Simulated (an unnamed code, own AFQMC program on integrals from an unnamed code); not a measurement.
# Si3GeNH8O (doublet): AFQMC on the coupled-cluster ladder as a fragment species, def2-SVP

Aim: compute Si3GeNH8O (doublet) with auxiliary-field quantum Monte Carlo on the same integrals as coupled cluster, and set the energies side by side.

Method: def2-SVP, frozen cores; program: unnamed code, Gaussian basis, and an in-house AFQMC program on its integrals; all values are calculated.

Plan: PBE (unrestricted); CCSD(T) on UHF; r2SCAN (unrestricted); PBE0 (unrestricted); CCSD(T) on UHF; MP2 on UHF; B3LYP (unrestricted); PBE (unrestricted); r2SCAN (unrestricted); PBE0 (unrestricted); B3LYP (unrestricted); wB97M-V (unrestricted); B2PLYP (unrestricted); wB97M-V (unrestricted); B2PLYP (unrestricted); Phaseless AFQMC, CISD trial on UHF.

17 further runs of the same task are left out: 2 that didn't finish, 15 set aside as unsound or not needed.

## Step 1: What is computed

The geometry is a PBE0/def2-SVP stationary point (not a proven minimum). No spin-orbit coupling is included. The filled d shell of Ge may be among the frozen orbitals whatever the setting's name suggests; the logs give the count.

14 atoms, charge 0, spin multiplicity 2.

Atoms are counted from 1 here; the program's logs count them from 0.

Bond lengths: Si1–O2 1.665 Å, Si1–H7 1.493 Å, Si1–H8 1.493 Å, Si1–H9 1.498 Å, O2–Ge3 1.809 Å, Ge3–N4 1.854 Å, N4–Si5 1.771 Å, N4–Si6 1.761 Å, Si5–H10 1.505 Å, Si5–H11 1.496 Å, Si6–H12 1.494 Å, Si6–H13 1.497 Å, Si6–H14 1.494 Å. Angles: O2–Si1–H7 109.6°, O2–Si1–H8 109.7°, O2–Si1–H9 110.6°, H7–Si1–H8 109.3°, H7–Si1–H9 108.9°, H8–Si1–H9 108.8°, Si1–O2–Ge3 140.2°, O2–Ge3–N4 92.7°, Ge3–N4–Si5 119.4°, Ge3–N4–Si6 120.3°, Si5–N4–Si6 120.2°, N4–Si5–H10 105.8°, N4–Si5–H11 112.6°, H10–Si5–H11 109.2°, N4–Si6–H12 111.7°, N4–Si6–H13 107.3°, N4–Si6–H14 111.3°, H12–Si6–H13 109.1° and more.

Coordinates:

```xyz
14
charge 0, multiplicity 2
Si   -0.9477   -3.0554   -0.3027
O    -0.6855   -1.4313   -0.0480
Ge   -1.4946    0.0081    0.6912
N    -0.0973    1.1384    0.2369
Si    1.2927    0.4905   -0.6483
Si   -0.1170    2.8244    0.7450
H    -0.9042   -3.3467   -1.7661
H     0.1101   -3.8497    0.3889
H    -2.2859   -3.4626    0.2324
H     2.2376    1.6472   -0.8294
H     0.9175   -0.0536   -1.9902
H    -0.1387    3.7524   -0.4254
H    -1.3582    3.0297    1.5560
H     1.0729    3.1509    1.5876
```

## Step 2: PBE (unrestricted)

in.yaml

```yaml
crystal:
  periodic: [false, false, false]
  atoms:
    - {symbol: Si, position_ang: [-0.947723, -3.055411, -0.302746]}
    - {symbol: O, position_ang: [-0.685522, -1.431302, -0.047964]}
    - {symbol: Ge, position_ang: [-1.494593, 0.008112, 0.691168]}
    - {symbol: N, position_ang: [-0.097328, 1.138355, 0.236935]}
    - {symbol: Si, position_ang: [1.292683, 0.490532, -0.648254]}
    - {symbol: Si, position_ang: [-0.116981, 2.824353, 0.744969]}
    - {symbol: H, position_ang: [-0.904221, -3.346709, -1.766105]}
    - {symbol: H, position_ang: [0.110110, -3.849701, 0.388870]}
    - {symbol: H, position_ang: [-2.285851, -3.462612, 0.232367]}
    - {symbol: H, position_ang: [2.237569, 1.647239, -0.829439]}
    - {symbol: H, position_ang: [0.917534, -0.053647, -1.990166]}
    - {symbol: H, position_ang: [-0.138717, 3.752442, -0.425371]}
    - {symbol: H, position_ang: [-1.358213, 3.029697, 1.556005]}
    - {symbol: H, position_ang: [1.072853, 3.150854, 1.587631]}
basis:
  gaussian: {orbitals: def2-SVP}
magnetization: {spin_polarized: true, initial_magnetization: 1}
hamiltonian: {xc: {name: PBE}}
output: {orbitals: {seedname: orbitals}}
```

The run is started by

```bash
> dft run in.yaml --threads 1 --pin off --events-out ev --progress --plain --max-ram 5632MiB --backend cpu
```

Output:

```text
Functional definition: PBE
  name "PBE"
  cite "Perdew, Burke & Ernzerhof, Phys. Rev. Lett. 77, 3865 (1996) doi:10.1103/PhysRevLett.77.3865"
  parent pbe
  parameter kappa = 0.804
  parameter beta = 0.06672455060314922
  exchange = pbe_x(kappa = kappa, mu = beta*pi^2/3)
  correlation = pbe_c(beta = beta)
1718 factors; their error is unknown
mean field evaluation 1: about -83762.9011 eV, gradient 6.1e1 eV
mean field evaluation 2: about -83649.2071 eV, gradient 1.5e2 eV
mean field evaluation 4: about -83774.8912 eV, gradient 2.5e1 eV
mean field evaluation 8: about -83777.4992 eV, gradient 3.9e-1 eV
mean field evaluation 16: about -83777.3641 eV, gradient 1.7e-3 eV
mean field -83777.36409408 eV, -3078.7613441205 hartree, gradient 1.6e-5 eV, S^2 0.751823; 0 other end points of the search recorded, 0 dependent functions left out
reference -83777.36414274 eV, -3078.7613459087 hartree; 49, 48 occupied and 105, 106 virtual orbitals, 1718 factors
Total energy: -83777.36414274 eV, -3078.7613459087 hartree
```

Wall time 9 s (1 thread of AMD EPYC 7R13 (Zen 3), shared host); peak memory 4.3 GiB.

From the report: ⟨S²⟩ of the determinant 0.752 (pure doublet: 0.75).

## Step 3: CCSD(T) on UHF

Edit in.yaml of step 2 so:

```diff
@@ -20,3 +20,2 @@
 magnetization: {spin_polarized: true, initial_magnetization: 1}
-hamiltonian: {xc: {name: PBE}}
-output: {orbitals: {seedname: orbitals}}
+correlation: {method: ccsd_t, electrons: outside_noble_gas, hamiltonian_folder: ham}
```

The run is started by

```bash
> dft run in.yaml --threads 1 --pin off --events-out ev --progress --plain --max-ram 16896MiB --backend cuda --devices 0, --max-vram 18GiB
```

Output, shortened:

```text
Functional definition: HF
  name "HF"
  cite "Fock, Z. Phys. 61, 126 (1930) doi:10.1007/BF01340294"
  parent pbe
[...]
1490 factors; integrals over basis functions are off by at most 1.2e-3 eV
[...]
mean field -83690.67701035 eV, -3075.5756525522 hartree, gradient 3.7e-6 eV, S^2 0.752867; 3 other end points of the search recorded, 0 dependent functions left out
determinant -83690.67701035 eV, -3075.5756525522 hartree, with singles and doubles -83712.05629296 eV, -3076.3613266965 hartree
determinant -83688.05601533 eV, -3075.4793327616 hartree, with singles and doubles -83708.85510752 eV, -3076.2436853013 hartree
31 core orbitals not correlated: weight in the atoms' cores, before any rotation towards them, 0.996 or more for the frozen orbitals, at most 0.005 for the correlated occupied ones
reference -83690.67701035 eV, -3075.5756525522 hartree; 18, 17 occupied and 105, 106 virtual orbitals, 1490 factors
second order -19.42146789 eV of doubles, -0.00000000 eV of singles
cycle   1  -21.37971570 eV  change   -4.3e-4 eV  update   1.8e-3
[...]
cycle   8  -21.37977504 eV  change    3.6e-5 eV  update   7.2e-6
perturbative correction -0.64480819 eV, -0.0236962639 hartree
Total energy: -83712.70159358 eV, -3076.3850410571 hartree
```

Wall time 12 s (1 × NVIDIA H100 80GB HBM3 with 1 thread of AMD EPYC 7R13 (Zen 3), shared host); peak host memory 4.3 GiB.

From the report: ⟨S²⟩ of the determinant 0.753 (pure doublet: 0.75); correlation -22.0246 eV; T1 0.017; largest double amplitude 0.07.

This run also writes the integrals to the folder ham.

## Step 4: r2SCAN (unrestricted)

Edit in.yaml of step 3 so:

```diff
@@ -20,2 +20,2 @@
 magnetization: {spin_polarized: true, initial_magnetization: 1}
-correlation: {method: ccsd_t, electrons: outside_noble_gas, hamiltonian_folder: ham}
+hamiltonian: {xc: {name: r2SCAN}}
```

The run is started by

```bash
> dft run in.yaml --threads 1 --pin off --events-out ev --progress --plain --max-ram 5632MiB --backend cpu
```

Output:

```text
Functional definition: r2SCAN
  name "r2SCAN"
  cite "Furness, Kaplan, Ning, Perdew & Sun, J. Phys. Chem. Lett. 11, 8208 (2020) doi:10.1021/acs.jpclett.0c02405"
  cite "Furness, Kaplan, Ning, Perdew & Sun, J. Phys. Chem. Lett. 11, 9248 (2020) doi:10.1021/acs.jpclett.0c03077"
  parent r2scan
  parameter k0 = 0.174
  parameter k1 = 0.065
  parameter a1 = 4.9479
  exchange = r2scan_x(k0 = k0, k1 = k1, a1 = a1)
  correlation = r2scan_c
1718 factors; their error is unknown
mean field evaluation 1: about -83786.9380 eV, gradient 5.5e1 eV
mean field evaluation 2: about -83709.1913 eV, gradient 1.3e2 eV
mean field evaluation 4: about -83797.6647 eV, gradient 1.5e1 eV
mean field evaluation 8: about -83798.6442 eV, gradient 1.7e-1 eV
mean field evaluation 16: about -83798.5034 eV, gradient 5.7e-4 eV
mean field -83798.50335441 eV, -3079.5381976088 hartree, gradient 8.5e-5 eV, S^2 0.753228; 0 other end points of the search recorded, 0 dependent functions left out
reference -83798.50337026 eV, -3079.5381981914 hartree; 49, 48 occupied and 105, 106 virtual orbitals, 1718 factors
Total energy: -83798.50337026 eV, -3079.5381981914 hartree
```

It took 20 s on 1 thread of AMD EPYC 7R13 (Zen 3), shared host; peak memory 4.3 GiB.

From the report: ⟨S²⟩ of the determinant 0.753 (pure doublet: 0.75).

## Step 5: PBE0 (unrestricted)

Edit in.yaml of step 4 so:

```diff
@@ -20,2 +20,3 @@
 magnetization: {spin_polarized: true, initial_magnetization: 1}
-hamiltonian: {xc: {name: r2SCAN}}
+hamiltonian: {xc: {name: PBE0}}
+output: {orbitals: {seedname: orbitals}}
```

The command is unchanged.

Output:

```text
Functional definition: PBE0
  name "PBE0"
  cite "Adamo & Barone, J. Chem. Phys. 110, 6158 (1999) doi:10.1063/1.478522"
  cite "Perdew, Burke & Ernzerhof, Phys. Rev. Lett. 77, 3865 (1996) doi:10.1103/PhysRevLett.77.3865"
  parent pbe
  parameter a = 0.25
  parameter kappa = 0.804
  parameter beta = 0.06672455060314922
  exchange = (1 - a)*pbe_x(kappa = kappa, mu = beta*pi^2/3) + a*exact_x
  correlation = pbe_c(beta = beta)
1490 factors; integrals over basis functions are off by at most 1.2e-3 eV
mean field evaluation 1: about -83771.8782 eV, gradient 4.9e1 eV
mean field evaluation 2: about -83736.9299 eV, gradient 9.8e1 eV
mean field evaluation 4: about -83781.2688 eV, gradient 2.2e0 eV
mean field evaluation 8: about -83781.3557 eV, gradient 3.4e-1 eV
mean field evaluation 16: about -83781.3563 eV, gradient 2.9e-4 eV
mean field -83781.35625897 eV, -3078.9080534743 hartree, gradient 5.2e-5 eV, S^2 0.751844; 0 other end points of the search recorded, 0 dependent functions left out
reference -83781.35629588 eV, -3078.9080548307 hartree; 49, 48 occupied and 105, 106 virtual orbitals, 1490 factors
Total energy: -83781.35629588 eV, -3078.9080548307 hartree
```

Run time: 15 s. Hardware: 1 thread of AMD EPYC 7R13 (Zen 3), shared host; peak memory 4.3 GiB.

From the report: ⟨S²⟩ of the determinant 0.752 (pure doublet: 0.75).

## Step 6: CCSD(T) on UHF

Edit in.yaml of step 5 so:

```diff
@@ -18,5 +18,4 @@
 basis:
-  gaussian: {orbitals: def2-SVP}
+  gaussian: {orbitals: def2-TZVPP}
 magnetization: {spin_polarized: true, initial_magnetization: 1}
-hamiltonian: {xc: {name: PBE0}}
-output: {orbitals: {seedname: orbitals}}
+correlation: {method: ccsd_t, electrons: outside_noble_gas}
```

The run is started by

```bash
> dft run in.yaml --threads 1 --pin off --events-out ev --progress --plain --max-ram 16896MiB --backend cuda --devices 0, --max-vram 18GiB
```

Output, shortened:

```text
Functional definition: HF
  name "HF"
  cite "Fock, Z. Phys. 61, 126 (1930) doi:10.1007/BF01340294"
  parent pbe
[...]
2047 factors; integrals over basis functions are off by at most 1.2e-3 eV
[...]
mean field -83710.88414391 eV, -3076.3182510133 hartree, gradient 8.9e-6 eV, S^2 0.754163; 3 other end points of the search recorded, 0 dependent functions left out
determinant -83710.88414391 eV, -3076.3182510133 hartree, with singles and doubles -83737.41912081 eV, -3077.2933934285 hartree
determinant -83708.35600676 eV, -3076.2253436868 hartree, with singles and doubles -83734.20345117 eV, -3077.1752197489 hartree
31 core orbitals not correlated: weight in the atoms' cores, before any rotation towards them, 0.996 or more for the frozen orbitals, at most 0.006 for the correlated occupied ones
reference -83710.88414391 eV, -3076.3182510133 hartree; 18, 17 occupied and 299, 300 virtual orbitals, 2047 factors
second order -24.41955816 eV of doubles, -0.00000000 eV of singles
cycle   1  -26.10295081 eV  change    -1.9e0 eV  update   3.6e-2
[...]
cycle  10  -26.15512577 eV  change    2.0e-5 eV  update   1.5e-5
perturbative correction -1.06794471 eV, -0.0392462442 hartree
Total energy: -83738.10721438 eV, -3077.3186804009 hartree
```

Wall time 33 s (1 × NVIDIA H100 80GB HBM3 with 1 thread of AMD EPYC 7R13 (Zen 3), shared host); peak host memory 4.3 GiB.

From the report: ⟨S²⟩ of the determinant 0.754 (pure doublet: 0.75); correlation -27.2231 eV; T1 0.017; largest double amplitude 0.07.

## Step 7: MP2 on UHF

Edit in.yaml of step 6 so:

```diff
@@ -18,4 +18,4 @@
 basis:
-  gaussian: {orbitals: def2-TZVPP}
+  gaussian: {orbitals: "def2-QZVPP.json"}
 magnetization: {spin_polarized: true, initial_magnetization: 1}
-correlation: {method: ccsd_t, electrons: outside_noble_gas}
+correlation: {method: mp2, electrons: outside_noble_gas}
```

Same command.

Output:

```text
Functional definition: HF
  name "HF"
  cite "Fock, Z. Phys. 61, 126 (1930) doi:10.1007/BF01340294"
  parent pbe
  exchange = exact_x
  correlation = 0
3926 factors; integrals over basis functions are off by at most 8.4e-4 eV
mean field evaluation 1: about -83705.3344 eV, gradient 4.0e1 eV
mean field evaluation 2: about -83705.3394 eV, gradient 4.0e1 eV
mean field evaluation 4: about -83712.7568 eV, gradient 4.1e0 eV
mean field evaluation 8: about -83712.9568 eV, gradient 1.9e-1 eV
mean field evaluation 16: about -83712.7183 eV, gradient 1.8e0 eV
mean field -83712.95751571 eV, -3076.3944460217 hartree, gradient 3.0e-6 eV, S^2 0.754298; 2 other end points of the search recorded, 0 dependent functions left out
31 core orbitals not correlated: weight in the atoms' cores, before any rotation towards them, 0.995 or more for the frozen orbitals, at most 0.006 for the correlated occupied ones
reference -83712.95751571 eV, -3076.3944460217 hartree; 18, 17 occupied and 604, 605 virtual orbitals, 3926 factors
second order -26.21911208 eV of doubles, -0.00000000 eV of singles
Total energy: -83739.17662779 eV, -3077.3579806189 hartree
```

Wall time 10 s (1 × NVIDIA H100 80GB HBM3 with 1 thread of AMD EPYC 7R13 (Zen 3), shared host); peak host memory 4.3 GiB.

From the report: ⟨S²⟩ of the determinant 0.754 (pure doublet: 0.75).

## Step 8: B3LYP (unrestricted)

Edit in.yaml of step 7 so:

```diff
@@ -18,4 +18,4 @@
 basis:
-  gaussian: {orbitals: "def2-QZVPP.json"}
+  gaussian: {orbitals: def2-SVP}
 magnetization: {spin_polarized: true, initial_magnetization: 1}
-correlation: {method: mp2, electrons: outside_noble_gas}
+hamiltonian: {xc: {name: B3LYP}}
```

The run is started by

```bash
> dft run in.yaml --threads 1 --pin off --events-out ev --progress --plain --max-ram 5632MiB --backend cpu
```

Output, shortened:

```text
Functional definition: B3LYP
  name "B3LYP"
  cite "Stephens, Devlin, Chabalowski & Frisch, J. Phys. Chem. 98, 11623 (1994) doi:10.1021/j100096a001"
  cite "Becke, Phys. Rev. A 38, 3098 (1988) doi:10.1103/PhysRevA.38.3098"
  cite "Lee, Yang & Parr, Phys. Rev. B 37, 785 (1988) doi:10.1103/PhysRevB.37.785"
  cite "Vosko, Wilk & Nusair, Can. J. Phys. 58, 1200 (1980) doi:10.1139/p80-159"
[...]
1490 factors; integrals over basis functions are off by at most 1.2e-3 eV
[...]
mean field -83805.58273442 eV, -3079.7983600257 hartree, gradient 3.7e-5 eV, S^2 0.751368; 0 other end points of the search recorded, 0 dependent functions left out
reference -83805.58308424 eV, -3079.7983728815 hartree; 49, 48 occupied and 105, 106 virtual orbitals, 1490 factors
Total energy: -83805.58308424 eV, -3079.7983728815 hartree
```

Wall time 14 s (1 thread of AMD EPYC 7R13 (Zen 3), shared host); peak memory 4.3 GiB.

From the report: ⟨S²⟩ of the determinant 0.751 (pure doublet: 0.75).

## Step 9: PBE (unrestricted)

Edit in.yaml of step 8 so:

```diff
@@ -18,4 +18,5 @@
 basis:
-  gaussian: {orbitals: def2-SVP}
+  gaussian: {orbitals: def2-TZVP}
 magnetization: {spin_polarized: true, initial_magnetization: 1}
-hamiltonian: {xc: {name: B3LYP}}
+hamiltonian: {xc: {name: PBE}}
+output: {orbitals: {seedname: orbitals}}
```

The run is started by

```bash
> dft run in.yaml --threads 1 --pin off --events-out ev --progress --plain --max-ram 16896MiB --backend cuda --devices 0, --max-vram 18GiB
```

Output:

```text
Functional definition: PBE
  name "PBE"
  cite "Perdew, Burke & Ernzerhof, Phys. Rev. Lett. 77, 3865 (1996) doi:10.1103/PhysRevLett.77.3865"
  parent pbe
  parameter kappa = 0.804
  parameter beta = 0.06672455060314922
  exchange = pbe_x(kappa = kappa, mu = beta*pi^2/3)
  correlation = pbe_c(beta = beta)
1772 factors; their error is unknown
mean field evaluation 1: about -83778.6729 eV, gradient 7.2e1 eV
mean field evaluation 2: about -83629.4886 eV, gradient 1.7e2 eV
mean field evaluation 4: about -83793.3509 eV, gradient 3.2e1 eV
mean field evaluation 8: about -83797.3759 eV, gradient 1.9e-1 eV
mean field evaluation 16: about -83797.3474 eV, gradient 5.8e-4 eV
mean field -83797.34740082 eV, -3079.4957170981 hartree, gradient 1.4e-5 eV, S^2 0.752315; 0 other end points of the search recorded, 0 dependent functions left out
reference -83797.34745840 eV, -3079.4957192140 hartree; 49, 48 occupied and 220, 221 virtual orbitals, 1772 factors
Total energy: -83797.34745840 eV, -3079.4957192140 hartree
```

It took 2.6 s on 1 × NVIDIA H100 80GB HBM3 with 1 thread of AMD EPYC 7R13 (Zen 3), shared host; peak host memory 4.3 GiB.

From the report: ⟨S²⟩ of the determinant 0.752 (pure doublet: 0.75).

## Step 10: r2SCAN (unrestricted)

Edit in.yaml of step 9 so:

```diff
@@ -20,3 +20,2 @@
 magnetization: {spin_polarized: true, initial_magnetization: 1}
-hamiltonian: {xc: {name: PBE}}
-output: {orbitals: {seedname: orbitals}}
+hamiltonian: {xc: {name: r2SCAN}}
```

Same command.

Output:

```text
Functional definition: r2SCAN
  name "r2SCAN"
  cite "Furness, Kaplan, Ning, Perdew & Sun, J. Phys. Chem. Lett. 11, 8208 (2020) doi:10.1021/acs.jpclett.0c02405"
  cite "Furness, Kaplan, Ning, Perdew & Sun, J. Phys. Chem. Lett. 11, 9248 (2020) doi:10.1021/acs.jpclett.0c03077"
  parent r2scan
  parameter k0 = 0.174
  parameter k1 = 0.065
  parameter a1 = 4.9479
  exchange = r2scan_x(k0 = k0, k1 = k1, a1 = a1)
  correlation = r2scan_c
1772 factors; their error is unknown
mean field evaluation 1: about -83803.1205 eV, gradient 6.5e1 eV
mean field evaluation 2: about -83697.9527 eV, gradient 1.5e2 eV
mean field evaluation 4: about -83816.7214 eV, gradient 2.0e1 eV
mean field evaluation 8: about -83818.3265 eV, gradient 9.4e-2 eV
mean field evaluation 16: about -83818.2995 eV, gradient 4.0e-4 eV
mean field -83818.29948229 eV, -3080.2656918903 hartree, gradient 8.3e-5 eV, S^2 0.754050; 0 other end points of the search recorded, 0 dependent functions left out
reference -83818.29950357 eV, -3080.2656926721 hartree; 49, 48 occupied and 220, 221 virtual orbitals, 1772 factors
Total energy: -83818.29950357 eV, -3080.2656926721 hartree
```

It took 3.5 s on 1 × NVIDIA H100 80GB HBM3 with 1 thread of AMD EPYC 7R13 (Zen 3), shared host; peak host memory 4.3 GiB.

From the report: ⟨S²⟩ of the determinant 0.754 (pure doublet: 0.75).

## Step 11: PBE0 (unrestricted)

Edit in.yaml of step 10 so:

```diff
@@ -20,2 +20,3 @@
 magnetization: {spin_polarized: true, initial_magnetization: 1}
-hamiltonian: {xc: {name: r2SCAN}}
+hamiltonian: {xc: {name: PBE0}}
+output: {orbitals: {seedname: orbitals}}
```

Launched as before.

Output:

```text
Functional definition: PBE0
  name "PBE0"
  cite "Adamo & Barone, J. Chem. Phys. 110, 6158 (1999) doi:10.1063/1.478522"
  cite "Perdew, Burke & Ernzerhof, Phys. Rev. Lett. 77, 3865 (1996) doi:10.1103/PhysRevLett.77.3865"
  parent pbe
  parameter a = 0.25
  parameter kappa = 0.804
  parameter beta = 0.06672455060314922
  exchange = (1 - a)*pbe_x(kappa = kappa, mu = beta*pi^2/3) + a*exact_x
  correlation = pbe_c(beta = beta)
1863 factors; their error is unknown
mean field evaluation 1: about -83788.5614 eV, gradient 5.8e1 eV
mean field evaluation 2: about -83737.8500 eV, gradient 1.2e2 eV
mean field evaluation 4: about -83800.8028 eV, gradient 3.0e0 eV
mean field evaluation 8: about -83800.8524 eV, gradient 1.5e-1 eV
mean field evaluation 16: about -83801.2303 eV, gradient 5.1e-4 eV
mean field -83801.23029755 eV, -3079.6384109211 hartree, gradient 8.5e-5 eV, S^2 0.752444; 0 other end points of the search recorded, 0 dependent functions left out
reference -83801.23034111 eV, -3079.6384125217 hartree; 49, 48 occupied and 220, 221 virtual orbitals, 1863 factors
Total energy: -83801.23034111 eV, -3079.6384125217 hartree
```

Run time: 2.7 s. Hardware: 1 × NVIDIA H100 80GB HBM3 with 1 thread of AMD EPYC 7R13 (Zen 3), shared host; peak host memory 4.3 GiB.

From the report: ⟨S²⟩ of the determinant 0.752 (pure doublet: 0.75).

## Step 12: B3LYP (unrestricted)

Edit in.yaml of step 11 so:

```diff
@@ -20,3 +20,2 @@
 magnetization: {spin_polarized: true, initial_magnetization: 1}
-hamiltonian: {xc: {name: PBE0}}
-output: {orbitals: {seedname: orbitals}}
+hamiltonian: {xc: {name: B3LYP}}
```

Same command.

Output, shortened:

```text
Functional definition: B3LYP
  name "B3LYP"
  cite "Stephens, Devlin, Chabalowski & Frisch, J. Phys. Chem. 98, 11623 (1994) doi:10.1021/j100096a001"
  cite "Becke, Phys. Rev. A 38, 3098 (1988) doi:10.1103/PhysRevA.38.3098"
  cite "Lee, Yang & Parr, Phys. Rev. B 37, 785 (1988) doi:10.1103/PhysRevB.37.785"
  cite "Vosko, Wilk & Nusair, Can. J. Phys. 58, 1200 (1980) doi:10.1139/p80-159"
[...]
1830 factors; their error is unknown
[...]
mean field -83825.71081776 eV, -3080.5380534450 hartree, gradient 1.9e-5 eV, S^2 0.751824; 0 other end points of the search recorded, 0 dependent functions left out
reference -83825.71117156 eV, -3080.5380664472 hartree; 49, 48 occupied and 220, 221 virtual orbitals, 1830 factors
Total energy: -83825.71117156 eV, -3080.5380664472 hartree
```

It took 2.8 s on 1 × NVIDIA H100 80GB HBM3 with 1 thread of AMD EPYC 7R13 (Zen 3), shared host; peak host memory 4.3 GiB.

From the report: ⟨S²⟩ of the determinant 0.752 (pure doublet: 0.75).

[end of part 1 of 2]
